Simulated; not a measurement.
# AlGaHCl (singlet): one geometry, many settings at a displaced geometry (v2)

What do other methods and options give for AlGaHCl (singlet) at this geometry, and how long do they take?

Program: an electronic-structure code, Gaussian basis. Level of theory: the settings change from run to run. These are calculated values, not measurements.

21 further runs of the same task are left out: 1 for a known fault of the program, 7 that didn't finish, 13 set aside as unsound or not needed. Runs told in other sessions of the task aren't counted.

## 1. The geometry

The geometry is a PBE0/def2-TZVP stationary point (not a proven minimum) with its atoms shifted at random (size 0.100 Å). No spin-orbit coupling is included. The filled d shell of Ga may be among the frozen orbitals whatever the setting's name suggests.

4 atoms, charge 0, spin multiplicity 1.

Atoms are counted from 1 here; the program's logs count them from 0.

Bond lengths: Al1–Ga2 2.723 Å, Al1–H4 1.581 Å, Ga2–Cl3 2.204 Å. Angles: Ga2–Al1–H4 97.7°, Al1–Ga2–Cl3 135.8°.

## 2. HF/cc-pVDZ

Input file in.yaml:

```yaml
crystal:
  periodic: [false, false, false]
  atoms:
    - {symbol: Al, position_ang: [0.109860, -0.532204, 2.543306]}
    - {symbol: Ga, position_ang: [-0.055014, 0.422313, -0.002079]}
    - {symbol: Cl, position_ang: [0.021606, -0.449980, -2.025074]}
    - {symbol: H, position_ang: [0.104715, 0.861060, 3.291492]}
basis:
  gaussian: {orbitals: cc-pVDZ}
magnetization: {spin_polarized: false}
hamiltonian: {xc: hf}
output: {forces: true, orbitals: {seedname: orbitals}}
```

Command:

```sh
> dft run in.yaml --threads 1 --pin off --events-out ev --progress --plain --max-ram 2393MiB
```

The log of the run:

```text
Functional definition: HF
  name "HF"
  cite "Fock, Z. Phys. 61, 126 (1930) doi:10.1007/BF01340294"
  parent pbe
  exchange = exact_x
  correlation = 0
742 factors; integrals over basis functions are off by at most 1.0e-3 eV
mean field evaluation 1: about -71435.4302 eV, gradient 1.5e1 eV
mean field evaluation 2: about -71435.4351 eV, gradient 1.5e1 eV
mean field evaluation 4: about -71436.4398 eV, gradient 1.3e0 eV
mean field evaluation 8: about -71436.4607 eV, gradient 1.9e-4 eV
mean field -71436.46069429 eV, -2625.2415091431 hartree, gradient 1.6e-5 eV, S^2 0.000000; 0 other end points of the search recorded, 0 dependent functions left out
the calculation of the forces begins
reference -71436.46069429 eV, -2625.2415091431 hartree; 31, 31 occupied and 37, 37 virtual orbitals, 742 factors
Total energy: -71436.46069429 eV, -2625.2415091431 hartree
Atom 0 at     0.109860    -0.532204     2.543306 Å, force     0.035548    -0.770785     0.159475 eV/Å
Atom 1 at    -0.055014     0.422313    -0.002079 Å, force    -0.025195     0.203670    -0.420489 eV/Å
Atom 2 at     0.021606    -0.449980    -2.025074 Å, force    -0.003592    -0.032853    -0.090198 eV/Å
Atom 3 at     0.104715     0.861060     3.291492 Å, force    -0.006761     0.599968     0.351213 eV/Å
Dipole moment:    -0.031112     0.248036     0.368652 e Å
```

Wall time 1.2 s (1 thread of Arm Neoverse V2, shared host).

## 3. HF/def2-SVP

in.yaml, as its differences from that of step 2:

```diff
@@ -8,5 +8,5 @@
 basis:
-  gaussian: {orbitals: cc-pVDZ}
+  gaussian: {orbitals: def2-SVP}
 magnetization: {spin_polarized: false}
 hamiltonian: {xc: hf}
-output: {forces: true, orbitals: {seedname: orbitals}}
+output: {orbitals: {seedname: orbitals}}
```

The command is unchanged.

The log of the run:

```text
Functional definition: HF
  name "HF"
  cite "Fock, Z. Phys. 61, 126 (1930) doi:10.1007/BF01340294"
  parent pbe
  exchange = exact_x
  correlation = 0
688 factors; integrals over basis functions are off by at most 8.6e-4 eV
mean field evaluation 1: about -71423.2787 eV, gradient 1.5e1 eV
mean field evaluation 2: about -71423.2880 eV, gradient 1.5e1 eV
mean field evaluation 4: about -71424.2751 eV, gradient 1.7e0 eV
mean field evaluation 8: about -71424.2968 eV, gradient 7.1e-4 eV
mean field -71424.29677747 eV, -2624.7944934450 hartree, gradient 1.2e-5 eV, S^2 0.000000; 0 other end points of the search recorded, 0 dependent functions left out
reference -71424.29677747 eV, -2624.7944934450 hartree; 31, 31 occupied and 42, 42 virtual orbitals, 688 factors
Total energy: -71424.29677747 eV, -2624.7944934450 hartree
```

Run time: 0.6 s. Hardware: 1 thread of Arm Neoverse V2, shared host.

## 4. BCCD(T) on UHF/cc-pVDZ

in.yaml, as its differences from that of step 3:

```diff
@@ -8,5 +8,6 @@
 basis:
-  gaussian: {orbitals: def2-SVP}
-magnetization: {spin_polarized: false}
-hamiltonian: {xc: hf}
-output: {orbitals: {seedname: orbitals}}
+  gaussian: {orbitals: cc-pVDZ}
+magnetization: {spin_polarized: true, initial_magnetization: 0}
+correlation: {method: bccd_t, electrons: outside_noble_gas}
+accuracy: high
+scf: {lower_state_search: off}
```

The command is unchanged.

The log of the run, cut to the lines that bear on the results:

```text
Functional definition: HF
  name "HF"
  cite "Fock, Z. Phys. 61, 126 (1930) doi:10.1007/BF01340294"
  parent pbe
[...]
1434 factors; integrals over basis functions are off by at most 4.4e-9 eV
[...]
mean field -71436.46088922 eV, -2625.2415163065 hartree, gradient 3.9e-8 eV, S^2 0.000000; 0 other end points of the search recorded, 0 dependent functions left out
24 core orbitals not correlated: weight in the atoms' cores, before any rotation towards them, 0.989 or more for the frozen orbitals, at most 0.014 for the correlated occupied ones
reference -71436.46088922 eV, -2625.2415163065 hartree; 7, 7 occupied and 37, 37 virtual orbitals, 1434 factors
second order -6.51329657 eV of doubles, -0.00000000 eV of singles
cycle   1  -7.26754644 eV  change   -7.5e-1 eV  update   9.4e-2
[...]
cycle  27  -7.60142063 eV  change  -2.1e-10 eV  update   1.1e-9
perturbative correction -0.23140793 eV, -0.0085040847 hartree
Total energy: -71444.29371779 eV, -2625.5293674472 hartree
Checks for a lower state left out: stability, starts, cluster_reference, orbital_swaps, neighbouring_geometries, increment
```

Run time: 8 s. Hardware: 1 thread of Arm Neoverse V2, shared host; peak memory 0.33 GiB.

From the report: ⟨S²⟩ of the determinant 0.000 (pure singlet: 0.00); correlation -7.8328 eV; largest double amplitude 0.15.

## 5. MP2 on UHF/def2-SVP

in.yaml, as its differences from that of step 4:

```diff
@@ -8,6 +8,4 @@
 basis:
-  gaussian: {orbitals: cc-pVDZ}
+  gaussian: {orbitals: def2-SVP}
 magnetization: {spin_polarized: true, initial_magnetization: 0}
-correlation: {method: bccd_t, electrons: outside_noble_gas}
-accuracy: high
-scf: {lower_state_search: off}
+correlation: {method: mp2, electrons: outside_noble_gas}
```

Launched as before.

The log of the run, cut to the lines that bear on the results:

```text
Functional definition: HF
  name "HF"
  cite "Fock, Z. Phys. 61, 126 (1930) doi:10.1007/BF01340294"
  parent pbe
[...]
688 factors; integrals over basis functions are off by at most 8.6e-4 eV
[...]
mean field -71424.40186693 eV, -2624.7983554113 hartree, gradient 2.3e-6 eV, S^2 0.469975; 6 other end points of the search recorded, 0 dependent functions left out
24 core orbitals not correlated: weight in the atoms' cores, before any rotation towards them, 0.987 or more for the frozen orbitals, at most 0.017 for the correlated occupied ones
reference -71424.40186693 eV, -2624.7983554113 hartree; 7, 7 occupied and 42, 42 virtual orbitals, 688 factors
second order -6.10265075 eV of doubles, -0.00000000 eV of singles
Total energy: -71430.50451768 eV, -2625.0226236900 hartree
```

It took 3.9 s on 1 thread of Arm Neoverse V2, shared host.

From the report: ⟨S²⟩ of the determinant 0.470 (pure singlet: 0.00).

## 6. BCCD on UHF/cc-pVDZ

in.yaml, as its differences from that of step 5:

```diff
@@ -8,4 +8,6 @@
 basis:
-  gaussian: {orbitals: def2-SVP}
+  gaussian: {orbitals: cc-pVDZ}
 magnetization: {spin_polarized: true, initial_magnetization: 0}
-correlation: {method: mp2, electrons: outside_noble_gas}
+correlation: {method: bccd, electrons: outside_noble_gas, diis_vectors: 4}
+accuracy: high
+scf: {omitted_lower_state_checks: [cluster_reference]}
```

Same command.

The log of the run, cut to the lines that bear on the results:

```text
Functional definition: HF
  name "HF"
  cite "Fock, Z. Phys. 61, 126 (1930) doi:10.1007/BF01340294"
  parent pbe
[...]
1434 factors; integrals over basis functions are off by at most 4.4e-9 eV
[...]
mean field -71436.57034821 eV, -2625.2455388502 hartree, gradient 2.3e-8 eV, S^2 0.475619; 8 other end points of the search recorded, 0 dependent functions left out
24 core orbitals not correlated: weight in the atoms' cores, before any rotation towards them, 0.989 or more for the frozen orbitals, at most 0.015 for the correlated occupied ones
reference -71436.57034821 eV, -2625.2455388502 hartree; 7, 7 occupied and 37, 37 virtual orbitals, 1434 factors
second order -6.16347286 eV of doubles, -0.00000000 eV of singles
cycle   1  -6.91092672 eV  change   -7.5e-1 eV  update   9.8e-2
[...]
cycle  51  -7.48872059 eV  change   1.7e-10 eV  update  8.5e-10
Total energy: -71444.05906880 eV, -2625.5207442558 hartree
Checks for a lower state left out: cluster_reference
```

Wall time 17 s (1 thread of Arm Neoverse V2, shared host); peak memory 0.34 GiB.

From the report: ⟨S²⟩ of the determinant 0.476 (pure singlet: 0.00); correlation -7.4887 eV; largest double amplitude 0.15.

## 7. CCSDT on RHF/6-31G

Input file in.yaml:

```yaml
crystal:
  periodic: [false, false, false]
  atoms:
    - {symbol: Al, position_ang: [0.109860, -0.532204, 2.543306]}
    - {symbol: Ga, position_ang: [-0.055014, 0.422313, -0.002079]}
    - {symbol: Cl, position_ang: [0.021606, -0.449980, -2.025074]}
    - {symbol: H, position_ang: [0.104715, 0.861060, 3.291492]}
basis:
  gaussian: {orbitals: 6-31G}
magnetization: {spin_polarized: false}
correlation: {method: ccsdt, electrons: outside_noble_gas}
output: {forces: true}
```

The command is unchanged.

The log of the run, cut to the lines that bear on the results:

```text
Functional definition: HF
  name "HF"
  cite "Fock, Z. Phys. 61, 126 (1930) doi:10.1007/BF01340294"
  parent pbe
[...]
1014 factors; integrals over basis functions are off by at most 1.5e-7 eV
[...]
mean field -71426.57168338 eV, -2624.8780946950 hartree, gradient 5.9e-6 eV, S^2 0.000000; 0 other end points of the search recorded, 0 dependent functions left out; unrestricted orbitals would lower it
24 core orbitals not correlated: weight in the atoms' cores, before any rotation towards them, 0.967 or more for the frozen orbitals, at most 0.032 for the correlated occupied ones
reference -71426.57168338 eV, -2624.8780946950 hartree; 7, 7 occupied and 26, 26 virtual orbitals, 1014 factors
second order -2.85750856 eV of doubles, -0.00000000 eV of singles
cycle   1  -3.34334276 eV  change   -4.9e-1 eV  update   1.0e-1
[...]
cycle  17  -3.79762851 eV  change   -1.1e-6 eV  update   1.7e-6
[...]
Total energy: -71430.36931189 eV, -2625.0176549686 hartree
Atom 0 at     0.109860    -0.532204     2.543306 Å, force     0.028522    -1.226391    -0.309774 eV/Å
Atom 1 at    -0.055014     0.422313    -0.002079 Å, force    -0.067663     0.680556     0.843371 eV/Å
Atom 2 at     0.021606    -0.449980    -2.025074 Å, force     0.044876    -0.555022    -1.193976 eV/Å
Atom 3 at     0.104715     0.861060     3.291492 Å, force    -0.005735     1.100857     0.660379 eV/Å
Dipole moment:    -0.022946     0.196981     0.583577 e Å
```

It took 20 s on 1 thread of Arm Neoverse V2, shared host; peak memory 0.26 GiB.

From the report: correlation -3.7976 eV; T1 0.020; largest double amplitude 0.18.

## 8. All runs side by side

Where basis and cores are those of an earlier RCCSDT(Q)/cc-pVDZ run (-71444.3467 eV), and the records show the same count of frozen orbitals and kind of state, the miss against it is given; a blank cell means that this couldn't be shown.

| level | correlated | functions | energy (eV) | from RCCSDT(Q) (meV) | time |
| --- | --- | --- | --- | --- | --- |
| HF/cc-pVDZ |  | 68 | -71436.4607 | 7886.0 | 1.2 s |
| HF/def2-SVP |  | 73 | -71424.2968 |  | 0.6 s |
| BCCD(T) on UHF/cc-pVDZ | outside noble gas | 68 | -71444.2937 | 53.0 | 8 s |
| MP2 on UHF/def2-SVP | outside noble gas | 73 | -71430.5045 |  | 3.9 s |
| BCCD on UHF/cc-pVDZ | outside noble gas | 68 | -71444.0591 | 287.6 | 17 s |
| CCSDT on RHF/6-31G | outside noble gas | 57 | -71430.3693 |  | 20 s |

## 9. Outcome

| quantity | value |
| --- | --- |
| runs | 6 |
| quickest | HF/def2-SVP, 0.6 s |
| slowest | CCSDT on RHF/6-31G, 20 s |

**Reading.** Total energies in different bases, with other cores or another treatment of relativity can't be set against each other. «valence» and «outside noble gas» are the program's key words; the logs give how many orbitals each freezes, and for Ga to Kr the 3d shell needn't follow the word's plain sense. CCSDT on RHF/6-31G took 33 times as long as HF/def2-SVP; the jobs differ in more than the method. Among the correlated runs with a miss given, it spans +53 to +288 meV. Hartree-Fock, CASSCF and CASCI lack dynamic correlation by design.
